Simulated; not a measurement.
# GeNH2 (quartet): one geometry, many settings

What do other methods and options give for GeNH2 (quartet) at this geometry, and how long do they take?

Method: the settings change from run to run; program: unnamed code, Gaussian basis.

21 further runs of the same task are left out: 1 for a known fault of the program, 7 that didn't finish, 13 set aside as unsound or not needed.

## 1. What is computed

The geometry is a PBE0/def2-TZVP stationary point (not a proven minimum). No spin-orbit coupling is included. The filled d shell of Ge may be among the frozen orbitals whatever the setting's name suggests; the logs give the count.

4 atoms, charge 0, spin multiplicity 4.

Atoms are counted from 1 here; the program's logs count them from 0.

Bond lengths: Ge1–N2 1.945 Å, Ge1–H3 1.555 Å, Ge1–H4 1.555 Å. Angles: N2–Ge1–H3 106.3°, N2–Ge1–H4 106.3°, H3–Ge1–H4 108.1°.

As a file:

```
Ge   -0.0346    0.0000    0.2958
N     0.0724    0.0000   -1.6458
H     0.7424   -1.2582    0.7751
H     0.7424    1.2582    0.7751
```

## 2. HF/STO-3G

Contents of in.yaml:

```yaml
crystal:
  periodic: [false, false, false]
  atoms:
    - {symbol: Ge, position_ang: [-0.034571, 0.000000, 0.295847]}
    - {symbol: N, position_ang: [0.072436, 0.000001, -1.645848]}
    - {symbol: H, position_ang: [0.742421, -1.258240, 0.775123]}
    - {symbol: H, position_ang: [0.742420, 1.258240, 0.775124]}
basis:
  gaussian: {orbitals: STO-3G}
magnetization: {spin_polarized: false, initial_magnetization: 3}
hamiltonian: {xc: hf}
accuracy: high
output: {orbitals: {seedname: orbitals}}
```

The run is started by

```
$ dft run in.yaml --threads 1 --pin off --events-out ev --progress --plain --max-ram 2393MiB
```

Output:

```text
Functional definition: HF
  name "HF"
  cite "Fock, Z. Phys. 61, 126 (1930) doi:10.1007/BF01340294"
  parent pbe
  exchange = exact_x
  correlation = 0
355 factors; integrals over basis functions are off by at most 1.8e-8 eV
mean field evaluation 1: about -57321.8920 eV, gradient 8.3e0 eV
mean field evaluation 2: about -57321.9236 eV, gradient 8.3e0 eV
mean field evaluation 4: about -57322.7223 eV, gradient 9.8e-1 eV
mean field evaluation 8: about -57322.7325 eV, gradient 8.5e-3 eV
mean field -57322.73252359 eV, -2106.5715654985 hartree, gradient 3.2e-8 eV, S^2 3.750000; 0 other end points of the search recorded, 0 dependent functions left out
reference -57322.73252359 eV, -2106.5715654985 hartree; 22, 19 occupied and 3, 6 virtual orbitals, 355 factors
Total energy: -57322.73252359 eV, -2106.5715654985 hartree
```

It took 0.64 s on 1 thread of Intel Xeon at 2.50GHz, shared host.

## 3. HF/cc-pVDZ

Edit in.yaml of step 2 so:

```diff
@@ -8,6 +8,5 @@
 basis:
-  gaussian: {orbitals: STO-3G}
-magnetization: {spin_polarized: false, initial_magnetization: 3}
+  gaussian: {orbitals: cc-pVDZ, fitting: {mean_field: def2-universal-jkfit}}
+magnetization: {spin_polarized: true, initial_magnetization: 3}
 hamiltonian: {xc: hf}
-accuracy: high
-output: {orbitals: {seedname: orbitals}}
+output: {forces: true, orbitals: {seedname: orbitals}}
```

The command is unchanged.

Output:

```text
Functional definition: HF
  name "HF"
  cite "Fock, Z. Phys. 61, 126 (1930) doi:10.1007/BF01340294"
  parent pbe
  exchange = exact_x
  correlation = 0
379 factors; integrals over basis functions are off by at most 3.8e-1 eV
mean field evaluation 1: about -57982.0002 eV, gradient 9.6e0 eV
mean field evaluation 2: about -57982.9873 eV, gradient 3.5e0 eV
mean field evaluation 4: about -57983.1950 eV, gradient 5.9e-1 eV
mean field evaluation 8: about -57983.2195 eV, gradient 7.0e-5 eV
mean field -57983.21949947 eV, -2130.8440141676 hartree, gradient 7.0e-5 eV, S^2 3.779238; 0 other end points of the search recorded, 0 dependent functions left out
the calculation of the forces begins
reference -57983.21949947 eV, -2130.8440141676 hartree; 22, 19 occupied and 29, 32 virtual orbitals, 379 factors
Total energy: -57983.21949947 eV, -2130.8440141676 hartree
Atom 0 at    -0.034571     0.000000     0.295847 Å, force     0.256040    -0.000000     0.267481 eV/Å
Atom 1 at     0.072436     0.000001    -1.645848 Å, force    -0.036378     0.000000    -0.258515 eV/Å
Atom 2 at     0.742421    -1.258240     0.775123 Å, force    -0.109831     0.102742    -0.004483 eV/Å
Atom 3 at     0.742420     1.258240     0.775124 Å, force    -0.109831    -0.102742    -0.004483 eV/Å
Dipole moment:    -0.107513    -0.000000     0.356976 e Å
```

Run time: 1.8 s. Hardware: 1 thread of Intel Xeon at 2.50GHz, shared host.

From the report: ⟨S²⟩ of the determinant 3.779 (pure quartet: 3.75).

## 4. HF/cc-pVDZ

Edit in.yaml of step 3 so:

```diff
@@ -8,5 +8,5 @@
 basis:
-  gaussian: {orbitals: cc-pVDZ, fitting: {mean_field: def2-universal-jkfit}}
+  gaussian: {orbitals: cc-pVDZ}
 magnetization: {spin_polarized: true, initial_magnetization: 3}
-hamiltonian: {xc: hf}
+hamiltonian: {xc: hf, pseudopotentials: {relativity: scalar}}
 output: {forces: true, orbitals: {seedname: orbitals}}
```

The command is unchanged.

Output:

```text
Functional definition: HF
  name "HF"
  cite "Fock, Z. Phys. 61, 126 (1930) doi:10.1007/BF01340294"
  parent pbe
  exchange = exact_x
  correlation = 0
549 factors; integrals over basis functions are off by at most 9.3e-4 eV
mean field evaluation 1: about -58448.4760 eV, gradient 9.6e0 eV
mean field evaluation 2: about -58448.4793 eV, gradient 9.6e0 eV
mean field evaluation 4: about -58449.6365 eV, gradient 1.5e0 eV
mean field evaluation 8: about -58449.6822 eV, gradient 2.6e-1 eV
mean field evaluation 16: about -58449.6901 eV, gradient 2.1e-5 eV
mean field -58449.69009756 eV, -2147.9864924624 hartree, gradient 2.1e-5 eV, S^2 3.781406; 0 other end points of the search recorded, 0 dependent functions left out
the calculation of the forces begins
reference -58449.69009756 eV, -2147.9864924624 hartree; 22, 19 occupied and 29, 32 virtual orbitals, 549 factors
Total energy: -58449.69009756 eV, -2147.9864924624 hartree
Relativity: scalar
Atom 0 at    -0.034571     0.000000     0.295847 Å, force     0.329903    -0.000000     0.269010 eV/Å
Atom 1 at     0.072436     0.000001    -1.645848 Å, force    -0.034771     0.000000    -0.201618 eV/Å
Atom 2 at     0.742421    -1.258240     0.775123 Å, force    -0.147566     0.182086    -0.033696 eV/Å
Atom 3 at     0.742420     1.258240     0.775124 Å, force    -0.147566    -0.182086    -0.033696 eV/Å
Dipole moment:    -0.103790    -0.000000     0.350951 e Å
```

Run time: 3.4 s. Hardware: 1 thread of Intel Xeon at 2.50GHz, shared host.

From the report: ⟨S²⟩ of the determinant 3.781 (pure quartet: 3.75).

## 5. CASSCF(5,6)/cc-pVDZ

Contents of in.yaml:

```yaml
crystal:
  periodic: [false, false, false]
  atoms:
    - {symbol: Ge, position_ang: [-0.034571, 0.000000, 0.295847]}
    - {symbol: N, position_ang: [0.072436, 0.000001, -1.645848]}
    - {symbol: H, position_ang: [0.742421, -1.258240, 0.775123]}
    - {symbol: H, position_ang: [0.742420, 1.258240, 0.775124]}
basis:
  gaussian: {orbitals: cc-pVDZ, fitting: {mean_field: def2-universal-jkfit}}
magnetization: {spin_polarized: false, initial_magnetization: 3}
correlation: {active_space: {window: {electrons: 5, orbitals: 6}}}
```

The command is unchanged.

Output:

```text
Functional definition: HF
  name "HF"
  cite "Fock, Z. Phys. 61, 126 (1930) doi:10.1007/BF01340294"
  parent pbe
  exchange = exact_x
  correlation = 0
379 factors; integrals over basis functions are off by at most 3.8e-1 eV
mean field evaluation 1: about -57981.5642 eV, gradient 1.1e1 eV
mean field evaluation 2: about -57982.8321 eV, gradient 4.2e0 eV
mean field evaluation 4: about -57982.9834 eV, gradient 3.9e-1 eV
mean field evaluation 8: about -57968.9948 eV, gradient 3.4e1 eV
mean field evaluation 16: about -57982.9893 eV, gradient 1.9e-6 eV
mean field -57982.98928878 eV, -2130.8355540810 hartree, gradient 8.3e-6 eV, S^2 3.750000; 1 other end points of the search recorded, 0 dependent functions left out
reference -57982.98928878 eV, -2130.8355540810 hartree; 22, 19 occupied and 29, 32 virtual orbitals, 379 factors
state -57983.85301614 eV, -2130.8672954760 hartree
Total energy: -57983.85301614 eV, -2130.8672954760 hartree
```

It took 9 s on 1 thread of Intel Xeon at 2.50GHz, shared host.

From the report: 90 determinants; active occupations 1.96, 1.00, 1.00, 0.99, 0.04, 0.01.

## 6. CCSD(T) on ROHF/def2-mTZVP

Edit in.yaml of step 5 so:

```diff
@@ -8,4 +8,5 @@
 basis:
-  gaussian: {orbitals: cc-pVDZ, fitting: {mean_field: def2-universal-jkfit}}
+  gaussian: {orbitals: def2-mTZVP}
 magnetization: {spin_polarized: false, initial_magnetization: 3}
-correlation: {active_space: {window: {electrons: 5, orbitals: 6}}}
+correlation: {method: ccsd_t, electrons: outside_noble_gas, diis_vectors: 2}
+output: {forces: true}
```

Launched as before.

Output:

```text
Functional definition: HF
  name "HF"
  cite "Fock, Z. Phys. 61, 126 (1930) doi:10.1007/BF01340294"
  parent pbe
  exchange = exact_x
  correlation = 0
565 factors; integrals over basis functions are off by at most 7.8e-4 eV
mean field evaluation 1: about -57982.3255 eV, gradient 1.3e1 eV
mean field evaluation 2: about -57982.3258 eV, gradient 1.3e1 eV
mean field evaluation 4: about -57984.0752 eV, gradient 3.5e0 eV
mean field evaluation 8: about -57984.1235 eV, gradient 2.6e-1 eV
mean field evaluation 16: about -57984.1275 eV, gradient 2.4e-6 eV
mean field evaluation 32: about -57981.8628 eV, gradient 3.8e-2 eV
mean field evaluation 64: about -57983.4425 eV, gradient 2.3e0 eV
mean field -57984.12748172 eV, -2130.8773819001 hartree, gradient 2.4e-6 eV, S^2 3.750000; 2 other end points of the search recorded, 0 dependent functions left out
mean field evaluation 96: about -57984.3656 eV, gradient 2.4e-4 eV
determinant -57984.12748172 eV, -2130.8773819001 hartree, with singles and doubles -57989.94999370 eV, -2131.0913552687 hartree
determinant -57982.19478858 eV, -2130.8063567372 hartree, with singles and doubles -57988.25255510 eV, -2131.0289755508 hartree
determinant -57981.86278403 eV, -2130.7941557949 hartree, with singles and doubles -57987.63035224 eV, -2131.0061100172 hartree
15 core orbitals not correlated: weight in the atoms' cores, before any rotation towards them, 0.998 or more for the frozen orbitals, at most 0.002 for the correlated occupied ones
reference -57984.12748172 eV, -2130.8773819001 hartree; 7, 4 occupied and 39, 42 virtual orbitals, 565 factors
second order -4.77055860 eV of doubles, -0.13066838 eV of singles
cycle   1  -5.81977225 eV  change   -2.3e-1 eV  update   1.7e-2
cycle   2  -5.83587401 eV  change   -1.6e-2 eV  update   5.5e-3
cycle   3  -5.83931436 eV  change   -3.4e-3 eV  update   2.5e-3
cycle   4  -5.84080292 eV  change   -1.5e-3 eV  update   1.6e-3
cycle   5  -5.84173639 eV  change   -9.3e-4 eV  update   1.2e-3
cycle   6  -5.84228906 eV  change   -5.5e-4 eV  update   8.7e-4
cycle   7  -5.84232975 eV  change   -4.1e-5 eV  update   6.0e-4
cycle   8  -5.84233475 eV  change   -5.0e-6 eV  update   3.6e-4
cycle   9  -5.84218088 eV  change    1.5e-4 eV  update   2.1e-4
cycle  10  -5.84211765 eV  change    6.3e-5 eV  update   1.3e-4
cycle  11  -5.84206911 eV  change    4.9e-5 eV  update   8.1e-5
cycle  12  -5.84203954 eV  change    3.0e-5 eV  update   6.1e-5
cycle  13  -5.84200715 eV  change    3.2e-5 eV  update   4.3e-5
cycle  14  -5.84199791 eV  change    9.2e-6 eV  update   3.3e-5
cycle  15  -5.84198525 eV  change    1.3e-5 eV  update   2.8e-5
cycle  16  -5.84197721 eV  change    8.0e-6 eV  update   2.2e-5
cycle  17  -5.84197360 eV  change    3.6e-6 eV  update   1.6e-5
cycle  18  -5.84197643 eV  change   -2.8e-6 eV  update   9.7e-6
cycle  19  -5.84197775 eV  change   -1.3e-6 eV  update   5.8e-6
cycle  20  -5.84197935 eV  change   -1.6e-6 eV  update   3.8e-6
cycle  21  -5.84198104 eV  change   -1.7e-6 eV  update   2.9e-6
cycle  22  -5.84198266 eV  change   -1.6e-6 eV  update   2.1e-6
cycle  23  -5.84198306 eV  change   -3.9e-7 eV  update   1.3e-6
cycle  24  -5.84198349 eV  change   -4.3e-7 eV  update   1.2e-6
cycle  25  -5.84198385 eV  change   -3.6e-7 eV  update   9.3e-7
cycle  26  -5.84198389 eV  change   -4.3e-8 eV  update   6.6e-7
perturbative correction -0.16256295 eV, -0.0059740783 hartree
the calculation of the forces begins
Total energy: -57990.13202857 eV, -2131.0980449265 hartree
Atom 0 at    -0.034571     0.000000     0.295847 Å, force    -0.225437    -0.000000     0.264949 eV/Å
Atom 1 at     0.072436     0.000001    -1.645848 Å, force     0.018445     0.000000    -0.401880 eV/Å
Atom 2 at     0.742421    -1.258240     0.775123 Å, force     0.103496    -0.174429     0.068465 eV/Å
Atom 3 at     0.742420     1.258240     0.775124 Å, force     0.103496     0.174429     0.068465 eV/Å
Dipole moment:    -0.076240    -0.000000     0.343672 e Å
```

Run time: 23 s. Hardware: 1 thread of Intel Xeon at 2.50GHz, shared host.

From the report: correlation -6.0045 eV; T1 0.027; largest double amplitude 0.03.

## 7. NEVPT2(7,6)/cc-pVDZ

Edit in.yaml of step 6 so:

```diff
@@ -8,5 +8,5 @@
 basis:
-  gaussian: {orbitals: def2-mTZVP}
+  gaussian: {orbitals: cc-pVDZ}
 magnetization: {spin_polarized: false, initial_magnetization: 3}
-correlation: {method: ccsd_t, electrons: outside_noble_gas, diis_vectors: 2}
+correlation: {method: sc_nevpt2, electrons: outside_noble_gas, active_space: {window: {electrons: 7, orbitals: 6}, states: [{multiplicity: 4, weights: [0.5, 0.5, 0.5, 1]}]}}
 output: {forces: true}
```

The command is unchanged.

Output:

```text
Functional definition: HF
  name "HF"
  cite "Fock, Z. Phys. 61, 126 (1930) doi:10.1007/BF01340294"
  parent pbe
  exchange = exact_x
  correlation = 0
1004 factors; integrals over basis functions are off by at most 1.7e-7 eV
mean field evaluation 1: about -57981.5618 eV, gradient 1.1e1 eV
mean field evaluation 2: about -57981.5651 eV, gradient 1.1e1 eV
mean field evaluation 4: about -57982.9535 eV, gradient 2.5e0 eV
mean field evaluation 8: about -57982.9908 eV, gradient 1.6e-2 eV
mean field evaluation 16: about -57979.7550 eV, gradient 1.1e1 eV
mean field -57982.99081113 eV, -2130.8356100264 hartree, gradient 1.5e-6 eV, S^2 3.750000; 1 other end points of the search recorded, 0 dependent functions left out
reference -57982.99081113 eV, -2130.8356100264 hartree; 22, 19 occupied and 29, 32 virtual orbitals, 1004 factors
state -57983.48481454 eV, -2130.8537643168 hartree
state -57981.39336682 eV, -2130.7769050306 hartree
state -57980.65963372 eV, -2130.7499408367 hartree
state -57978.88957688 eV, -2130.6848924476 hartree
state -57983.48481454 eV, -2130.8537643168 hartree; corrected -57988.00224102 eV, -2131.0197766778 hartree
state -57981.39336682 eV, -2130.7769050306 hartree; corrected -57986.17377588 eV, -2130.9525818235 hartree
state -57980.65963372 eV, -2130.7499408367 hartree; corrected -57985.45520080 eV, -2130.9261746761 hartree
state -57978.88957688 eV, -2130.6848924476 hartree; corrected -57983.55314988 eV, -2130.8562755941 hartree
the calculation of the forces begins
Total energy: -57985.34750349 eV, -2130.9222168731 hartree
Atom 0 at    -0.034571     0.000000     0.295847 Å, force    -1.032608    -0.000002     2.660959 eV/Å
Atom 1 at     0.072436     0.000001    -1.645848 Å, force     0.535221     0.000001    -1.890635 eV/Å
Atom 2 at     0.742421    -1.258240     0.775123 Å, force     0.248694    -0.093403    -0.385162 eV/Å
Atom 3 at     0.742420     1.258240     0.775124 Å, force     0.248693     0.093403    -0.385162 eV/Å
Dipole moment:     0.053900    -0.000000     0.065222 e Å
```

It took 19 s on 1 thread of Intel Xeon at 2.50GHz, shared host.

From the report: 55 determinants; active occupations (of the averaged states) 1.98, 1.34, 1.23, 1.20, 1.17, 0.07.

## 8. CCSD on ROHF/STO-3G

Contents of in.yaml:

```yaml
crystal:
  periodic: [false, false, false]
  atoms:
    - {symbol: Ge, position_ang: [-0.034571, 0.000000, 0.295847]}
    - {symbol: N, position_ang: [0.072436, 0.000001, -1.645848]}
    - {symbol: H, position_ang: [0.742421, -1.258240, 0.775123]}
    - {symbol: H, position_ang: [0.742420, 1.258240, 0.775124]}
basis:
  gaussian: {orbitals: STO-3G, fitting: {mean_field: def2-universal-jkfit}}
magnetization: {spin_polarized: false, initial_magnetization: 3}
correlation: {method: ccsd, electrons: all}
output: {forces: true}
```

Launched as before.

Output:

```text
Functional definition: HF
  name "HF"
  cite "Fock, Z. Phys. 61, 126 (1930) doi:10.1007/BF01340294"
  parent pbe
  exchange = exact_x
  correlation = 0
379 factors; integrals over basis functions are off by at most 1.6e-2 eV
mean field evaluation 1: about -57321.9419 eV, gradient 8.2e0 eV
mean field evaluation 2: about -57322.6765 eV, gradient 2.4e0 eV
mean field evaluation 4: about -57322.7490 eV, gradient 1.9e-1 eV
mean field evaluation 8: about -57322.6770 eV, gradient 2.4e0 eV
mean field evaluation 16: about -57320.0010 eV, gradient 6.9e-1 eV
mean field evaluation 32: about -57319.3210 eV, gradient 1.1e-3 eV
mean field -57322.75002498 eV, -2106.5722086626 hartree, gradient 2.7e-6 eV, S^2 3.750000; 2 other end points of the search recorded, 0 dependent functions left out
determinant -57322.75002498 eV, -2106.5722086626 hartree, with singles and doubles -57324.57640959 eV, -2106.6393270588 hartree
determinant -57319.99383363 eV, -2106.4709204985 hartree, with singles and doubles -57322.12192220 eV, -2106.5491263110 hartree
determinant -57319.32098281 eV, -2106.4461936870 hartree, with singles and doubles -57320.88358300 eV, -2106.5036181848 hartree
reference -57322.75002498 eV, -2106.5722086626 hartree; 22, 19 occupied and 3, 6 virtual orbitals, 379 factors
second order -1.13146736 eV of doubles, -0.04576749 eV of singles
cycle   1  -1.82638190 eV  change    2.7e-6 eV  update   1.5e-3
cycle   2  -1.82659915 eV  change   -2.2e-4 eV  update   1.1e-3
cycle   3  -1.82692833 eV  change   -3.3e-4 eV  update   7.0e-4
cycle   4  -1.82722090 eV  change   -2.9e-4 eV  update   3.1e-4
cycle   5  -1.82747925 eV  change   -2.6e-4 eV  update   1.5e-4
cycle   6  -1.82757684 eV  change   -9.8e-5 eV  update   7.5e-5
cycle   7  -1.82757601 eV  change    8.2e-7 eV  update   4.6e-5
cycle   8  -1.82751255 eV  change    6.3e-5 eV  update   2.4e-5
cycle   9  -1.82749103 eV  change    2.2e-5 eV  update   8.6e-6
cycle  10  -1.82749012 eV  change    9.1e-7 eV  update   3.2e-6
cycle  11  -1.82749285 eV  change   -2.7e-6 eV  update   1.4e-6
the calculation of the forces begins
mean field evaluation 64: about -57322.7500 eV, gradient 2.7e-6 eV
Total energy: -57324.57751783 eV, -2106.6393677860 hartree
Atom 0 at    -0.034571     0.000000     0.295847 Å, force     1.262368    -0.000000     1.654946 eV/Å
Atom 1 at     0.072436     0.000001    -1.645848 Å, force     0.067417     0.000000    -0.772617 eV/Å
Atom 2 at     0.742421    -1.258240     0.775123 Å, force    -0.664893     1.316353    -0.441164 eV/Å
Atom 3 at     0.742420     1.258240     0.775124 Å, force    -0.664892    -1.316353    -0.441165 eV/Å
Dipole moment:    -0.116392    -0.000000     0.253067 e Å
```

Run time: 9 s. Hardware: 1 thread of Intel Xeon at 2.50GHz, shared host.

From the report: correlation -1.8275 eV; T1 0.010; largest double amplitude 0.09.

(Part 1 of 2 ends here.)
